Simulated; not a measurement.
# C2H6AsN: single points with varied inputs

Aim: run C2H6AsN under a spread of inputs, and see what each costs and gives.

Computed with an electronic-structure code, Gaussian basis. Level: the settings change from run to run.

## 1. The molecule

An earlier PBE0-D4 in a triple-zeta def2 set relaxation fixed the geometry.

SMILES `C=N[AsH]C`, 10 atoms, charge 0, spin multiplicity 1.

Atoms are counted from 1 here; the program's logs count them from 0.

Bond lengths: C1–N2 1.258 Å, C1–H5 1.100 Å, C1–H6 1.095 Å, N2–As3 1.867 Å, As3–C4 1.959 Å, As3–H7 1.539 Å, C4–H8 1.090 Å, C4–H9 1.091 Å, C4–H10 1.089 Å. Angles: N2–C1–H5 124.7°, N2–C1–H6 119.2°, H5–C1–H6 116.1°, C1–N2–As3 120.8°, N2–As3–C4 95.7°, N2–As3–H7 98.1°, C4–As3–H7 95.8°, As3–C4–H8 108.1°, As3–C4–H9 108.8°, As3–C4–H10 111.4°, H8–C4–H9 108.9°, H8–C4–H10 109.7°, H9–C4–H10 110.0°.

## 2. r2SCAN/STO-3G

Set apart from the defaults: high accuracy.

Input file in.yaml:

```yaml
crystal:
  periodic: [false, false, false]
  atoms:
    - {symbol: C, position_ang: [-0.740756, 1.911463, -0.129161]}
    - {symbol: N, position_ang: [-1.057656, 0.694030, -0.128438]}
    - {symbol: As, position_ang: [-0.277481, -0.497554, 1.078919]}
    - {symbol: C, position_ang: [0.490833, -1.677057, -0.283204]}
    - {symbol: H, position_ang: [0.035819, 2.357750, 0.509871]}
    - {symbol: H, position_ang: [-1.256180, 2.596642, -0.809994]}
    - {symbol: H, position_ang: [1.017920, 0.287231, 1.352494]}
    - {symbol: H, position_ang: [-0.325929, -2.209900, -0.769727]}
    - {symbol: H, position_ang: [1.143154, -2.401030, 0.207132]}
    - {symbol: H, position_ang: [1.053276, -1.112774, -1.025091]}
basis:
  gaussian: {orbitals: STO-3G}
hamiltonian: {xc: {name: r2SCAN}}
accuracy: high
output: {forces: true}
```

On the command line:

```console
> dft run in.yaml --threads 4 --pin off --events-out ev --progress --plain --max-ram 10444MiB
```

What it wrote, cut to the lines that bear on the results:

```text
Functional definition: r2SCAN
  name "r2SCAN"
  cite "Furness, Kaplan, Ning, Perdew & Sun, J. Phys. Chem. Lett. 11, 8208 (2020) doi:10.1021/acs.jpclett.0c02405"
  cite "Furness, Kaplan, Ning, Perdew & Sun, J. Phys. Chem. Lett. 11, 9248 (2020) doi:10.1021/acs.jpclett.0c03077"
  parent r2scan
[...]
689 factors; integrals over basis functions are off by at most 2.8e-9 eV
[...]
mean field -63769.28437584 eV, -2343.4779764388 hartree, gradient 1.7e-8 eV, S^2 0.000000; 0 other end points of the search recorded, 0 dependent functions left out
[...]
reference -63769.28437634 eV, -2343.4779764572 hartree; 29, 29 occupied and 10, 10 virtual orbitals, 689 factors
Total energy: -63769.28437634 eV, -2343.4779764572 hartree
Atom 0 at    -0.740756     1.911463    -0.129161 Å, force     1.010387     2.537150     0.401434 eV/Å
Atom 1 at    -1.057656     0.694030    -0.128438 Å, force    -1.282692    -3.518469    -0.601783 eV/Å
Atom 2 at    -0.277481    -0.497554     1.078919 Å, force     0.996552     0.250886     0.461002 eV/Å
Atom 3 at     0.490833    -1.677057    -0.283204 Å, force    -0.416554     0.577336     0.629122 eV/Å
Atom 4 at     0.035819     2.357750     0.509871 Å, force     0.327149     0.561552     0.236198 eV/Å
Atom 5 at    -1.256180     2.596642    -0.809994 Å, force    -0.164548     0.425932    -0.324967 eV/Å
Atom 6 at     1.017920     0.287231     1.352494 Å, force    -0.762325    -0.549559    -0.310375 eV/Å
Atom 7 at    -0.325929    -2.209900    -0.769727 Å, force    -0.059401    -0.166142    -0.205364 eV/Å
Atom 8 at     1.143154    -2.401030     0.207132 Å, force     0.165229    -0.157938    -0.018585 eV/Å
Atom 9 at     1.053276    -1.112774    -1.025091 Å, force     0.186203     0.039251    -0.266682 eV/Å
Dipole moment:     0.337843     0.030141     0.051299 e Å
```

It took 2.7 s on 4 threads of Arm Neoverse V1, shared host.

Largest force 3.793 eV/Å, dipole 1.65 D.

## 3. B3LYP5/def2-SVP

Options: unrestricted orbitals.

Changes to in.yaml since step 2:

```diff
@@ -14,5 +14,5 @@
 basis:
-  gaussian: {orbitals: STO-3G}
-hamiltonian: {xc: {name: r2SCAN}}
-accuracy: high
+  gaussian: {orbitals: def2-SVP}
+magnetization: {spin_polarized: true, initial_magnetization: 0}
+hamiltonian: {xc: {name: B3LYP5}}
 output: {forces: true}
```

Launched as before.

What it wrote, cut to the lines that bear on the results:

```text
Functional definition: B3LYP5
  name "B3LYP5"
  cite "Stephens, Devlin, Chabalowski & Frisch, J. Phys. Chem. 98, 11623 (1994) doi:10.1021/j100096a001"
  cite "Becke, Phys. Rev. A 38, 3098 (1988) doi:10.1103/PhysRevA.38.3098"
  cite "Lee, Yang & Parr, Phys. Rev. B 37, 785 (1988) doi:10.1103/PhysRevB.37.785"
  cite "Vosko, Wilk & Nusair, Can. J. Phys. 58, 1200 (1980) doi:10.1139/p80-159"
[...]
1061 factors; integrals over basis functions are off by at most 1.1e-3 eV
[...]
mean field -64487.10694052 eV, -2369.8574691331 hartree, gradient 1.6e-5 eV, S^2 0.000000; 0 other end points of the search recorded, 0 dependent functions left out
[...]
reference -64487.10716526 eV, -2369.8574773921 hartree; 29, 29 occupied and 75, 75 virtual orbitals, 1061 factors
Total energy: -64487.10716526 eV, -2369.8574773921 hartree
Atom 0 at    -0.740756     1.911463    -0.129161 Å, force    -0.025453     0.236239    -0.075644 eV/Å
Atom 1 at    -1.057656     0.694030    -0.128438 Å, force    -0.232749    -0.403743    -0.120326 eV/Å
Atom 2 at    -0.277481    -0.497554     1.078919 Å, force    -0.136998    -0.153606     0.423740 eV/Å
Atom 3 at     0.490833    -1.677057    -0.283204 Å, force    -0.003604     0.017266     0.041548 eV/Å
Atom 4 at     0.035819     2.357750     0.509871 Å, force     0.252218     0.207293     0.191712 eV/Å
Atom 5 at    -1.256180     2.596642    -0.809994 Å, force    -0.142331     0.291975    -0.218751 eV/Å
Atom 6 at     1.017920     0.287231     1.352494 Å, force     0.135662     0.057520     0.047769 eV/Å
Atom 7 at    -0.325929    -2.209900    -0.769727 Å, force    -0.241352    -0.170897    -0.168288 eV/Å
Atom 8 at     1.143154    -2.401030     0.207132 Å, force     0.210913    -0.233535     0.132652 eV/Å
Atom 9 at     1.053276    -1.112774    -1.025091 Å, force     0.183694     0.151488    -0.254411 eV/Å
Dipole moment:     0.273358     0.074637     0.002481 e Å
```

It took 2.2 s on 4 threads of Arm Neoverse V1, shared host.

Largest force 0.481 eV/Å, dipole 1.36 D, ⟨S²⟩ 0.000.

## 4. PBE/def2-TZVPP

This run has the search for lower states set to light.

Changes to in.yaml since step 3:

```diff
@@ -14,5 +14,4 @@
 basis:
-  gaussian: {orbitals: def2-SVP}
-magnetization: {spin_polarized: true, initial_magnetization: 0}
-hamiltonian: {xc: {name: B3LYP5}}
-output: {forces: true}
+  gaussian: {orbitals: def2-TZVPP}
+hamiltonian: {xc: {name: PBE}}
+scf: {lower_state_search: light}
```

The command is unchanged.

What it wrote:

```text
Functional definition: PBE
  name "PBE"
  cite "Perdew, Burke & Ernzerhof, Phys. Rev. Lett. 77, 3865 (1996) doi:10.1103/PhysRevLett.77.3865"
  parent pbe
  parameter kappa = 0.804
  parameter beta = 0.06672455060314922
  exchange = pbe_x(kappa = kappa, mu = beta*pi^2/3)
  correlation = pbe_c(beta = beta)
1242 factors; their error is unknown
mean field evaluation 1: about -64473.9746 eV, gradient 8.5e1 eV
mean field evaluation 2: about -64402.1378 eV, gradient 1.7e2 eV
mean field evaluation 4: about -64488.6824 eV, gradient 2.3e1 eV
mean field evaluation 8: about -64489.8515 eV, gradient 1.7e-1 eV
mean field evaluation 16: about -64489.8296 eV, gradient 2.6e-4 eV
mean field -64489.82955390 eV, -2369.9575233295 hartree, gradient 8.0e-5 eV, S^2 0.000000; 0 other end points of the search recorded, 0 dependent functions left out
reference -64489.82959534 eV, -2369.9575248522 hartree; 29, 29 occupied and 196, 196 virtual orbitals, 1242 factors
Total energy: -64489.82959534 eV, -2369.9575248522 hartree
```

It took 1.6 s on 4 threads of Arm Neoverse V1, shared host.

## 5. CAM-B3LYP/aug-cc-pVDZ

Options: density fitting with def2-universal-jkfit, finite nuclei, D3(BJ) dispersion.

Changes to in.yaml since step 4:

```diff
@@ -14,4 +14,3 @@
 basis:
-  gaussian: {orbitals: def2-TZVPP}
-hamiltonian: {xc: {name: PBE}}
-scf: {lower_state_search: light}
+  gaussian: {orbitals: aug-cc-pVDZ, fitting: {mean_field: def2-universal-jkfit}, nuclear_model: gaussian}
+hamiltonian: {xc: {name: CAM-B3LYP}, dispersion: d3bj}
```

Launched as before.

What it wrote, cut to the lines that bear on the results:

```text
Functional definition: CAM-B3LYP
  name "CAM-B3LYP"
  cite "Yanai, Tew & Handy, Chem. Phys. Lett. 393, 51 (2004) doi:10.1016/j.cplett.2004.06.011"
  cite "Iikura, Tsuneda, Yanai & Hirao, J. Chem. Phys. 115, 3540 (2001) doi:10.1063/1.1383587"
  cite "Becke, Phys. Rev. A 38, 3098 (1988) doi:10.1103/PhysRevA.38.3098"
  cite "Lee, Yang & Parr, Phys. Rev. B 37, 785 (1988) doi:10.1103/PhysRevB.37.785"
  cite "Vosko, Wilk & Nusair, Can. J. Phys. 58, 1200 (1980) doi:10.1139/p80-159"
[...]
  # Exact exchange under (alpha + beta erf(omega r))/r, Becke's under what is left of 1/r.
[...]
601 factors; integrals over basis functions are off by at most 3.7e-1 eV
601 factors; integrals over basis functions are off by at most 5.4e-4 eV
[...]
mean field -64502.82622582 eV, -2370.4351422130 hartree, gradient 2.8e-5 eV, S^2 0.000000; 0 other end points of the search recorded, 0 dependent functions left out
reference -64502.82639618 eV, -2370.4351484736 hartree; 29, 29 occupied and 130, 130 virtual orbitals, 601 factors
Total energy: -64502.99242833 eV, -2370.4412500424 hartree
```

Wall time 2.2 s (4 threads of Arm Neoverse V1, shared host).

## 6. wB97/STO-3G

Changes to in.yaml since step 5:

```diff
@@ -14,3 +14,4 @@
 basis:
-  gaussian: {orbitals: aug-cc-pVDZ, fitting: {mean_field: def2-universal-jkfit}, nuclear_model: gaussian}
-hamiltonian: {xc: {name: CAM-B3LYP}, dispersion: d3bj}
+  gaussian: {orbitals: STO-3G}
+hamiltonian: {xc: {name: wB97}}
+output: {forces: true}
```

Same command.

What it wrote, cut to the lines that bear on the results:

```text
Functional definition: wB97
  name "wB97"
  cite "Chai & Head-Gordon, J. Chem. Phys. 128, 084106 (2008) doi:10.1063/1.2834918"
  cite "Becke, J. Chem. Phys. 107, 8554 (1997) doi:10.1063/1.475007"
[...]
  # The coefficients of nought are those of the uniform gas.
[...]
      + integral(e_c_pw_opposite_spin*poly(b97_u_opposite, 1, cos1, cos2, cos3, cos4))
473 factors; integrals over basis functions are off by at most 3.3e-5 eV
200 factors; integrals over basis functions are off by at most 3.0e-6 eV
[...]
mean field -63772.33876348 eV, -2343.5902231140 hartree, gradient 2.6e-5 eV, S^2 0.000000; 0 other end points of the search recorded, 0 dependent functions left out
[...]
reference -63772.33875726 eV, -2343.5902228855 hartree; 29, 29 occupied and 10, 10 virtual orbitals, 473 factors
Total energy: -63772.33875726 eV, -2343.5902228855 hartree
Atom 0 at    -0.740756     1.911463    -0.129161 Å, force     0.830253     2.058408     0.330193 eV/Å
Atom 1 at    -1.057656     0.694030    -0.128438 Å, force    -1.000253    -2.941995    -0.330235 eV/Å
Atom 2 at    -0.277481    -0.497554     1.078919 Å, force     1.429039     0.290886    -0.009523 eV/Å
Atom 3 at     0.490833    -1.677057    -0.283204 Å, force    -0.600194     0.758329     0.963373 eV/Å
Atom 4 at     0.035819     2.357750     0.509871 Å, force     0.210377     0.430431     0.175642 eV/Å
Atom 5 at    -1.256180     2.596642    -0.809994 Å, force    -0.080704     0.368814    -0.263852 eV/Å
Atom 6 at     1.017920     0.287231     1.352494 Å, force    -1.089847    -0.670589    -0.347584 eV/Å
Atom 7 at    -0.325929    -2.209900    -0.769727 Å, force    -0.016020    -0.163129    -0.211226 eV/Å
Atom 8 at     1.143154    -2.401030     0.207132 Å, force     0.150543    -0.142453    -0.062816 eV/Å
Atom 9 at     1.053276    -1.112774    -1.025091 Å, force     0.166806     0.011297    -0.243973 eV/Å
Dipole moment:     0.346516     0.039871     0.055235 e Å
```

Run time: 1.4 s. Hardware: 4 threads of Arm Neoverse V1, shared host.

Largest force 3.125 eV/Å, dipole 1.70 D.

## 7. LC-wPBE/aug-cc-pVDZ

Options: multiplicity 3.

Changes to in.yaml since step 6:

```diff
@@ -14,4 +14,5 @@
 basis:
-  gaussian: {orbitals: STO-3G}
-hamiltonian: {xc: {name: wB97}}
+  gaussian: {orbitals: aug-cc-pVDZ}
+magnetization: {spin_polarized: true, initial_magnetization: 2}
+hamiltonian: {xc: {name: LC-wPBE}}
 output: {forces: true}
```

Launched as before.

What it wrote, cut to the lines that bear on the results:

```text
Functional definition: LC-wPBE
  name "LC-wPBE"
  cite "Vydrov & Scuseria, J. Chem. Phys. 125, 234109 (2006) doi:10.1063/1.2409292"
  cite "Heyd & Scuseria, J. Chem. Phys. 120, 7274 (2004) doi:10.1063/1.1668634"
  cite "Ernzerhof & Perdew, J. Chem. Phys. 109, 3313 (1998) doi:10.1063/1.476928"
  cite "Perdew, Burke & Ernzerhof, Phys. Rev. Lett. 77, 3865 (1996) doi:10.1103/PhysRevLett.77.3865"
  parent pbe
[...]
1518 factors; their error is unknown
812 factors; integrals over basis functions are off by at most 7.7e-6 eV
[...]
mean field -64487.35691842 eV, -2369.8666556514 hartree, gradient 3.3e-5 eV, S^2 2.008154; 2 other end points of the search recorded, 0 dependent functions left out
[...]
reference -64487.35691843 eV, -2369.8666556519 hartree; 30, 28 occupied and 129, 131 virtual orbitals, 1518 factors
Total energy: -64487.35691843 eV, -2369.8666556519 hartree
Atom 0 at    -0.740756     1.911463    -0.129161 Å, force     0.322280     5.875627    -1.069313 eV/Å
Atom 1 at    -1.057656     0.694030    -0.128438 Å, force     0.338064    -4.376088     1.168281 eV/Å
Atom 2 at    -0.277481    -0.497554     1.078919 Å, force    -0.283033    -1.367397     0.050012 eV/Å
Atom 3 at     0.490833    -1.677057    -0.283204 Å, force    -0.059189     0.166008     0.406025 eV/Å
Atom 4 at     0.035819     2.357750     0.509871 Å, force    -0.120501    -0.358872    -0.108132 eV/Å
Atom 5 at    -1.256180     2.596642    -0.809994 Å, force     0.037246     0.101798     0.105077 eV/Å
Atom 6 at     1.017920     0.287231     1.352494 Å, force    -0.322467     0.134776    -0.420669 eV/Å
Atom 7 at    -0.325929    -2.209900    -0.769727 Å, force    -0.125196    -0.108654    -0.068992 eV/Å
Atom 8 at     1.143154    -2.401030     0.207132 Å, force     0.131003    -0.179834     0.039824 eV/Å
Atom 9 at     1.053276    -1.112774    -1.025091 Å, force     0.081794     0.112635    -0.102111 eV/Å
Dipole moment:     0.255664    -0.240704     0.005708 e Å
```

Run time: 11 s. Hardware: 4 threads of Arm Neoverse V1, shared host; peak memory 0.79 GiB.

Largest force 5.981 eV/Å, dipole 1.69 D, ⟨S²⟩ 2.008.

[end of part 1 of 2]
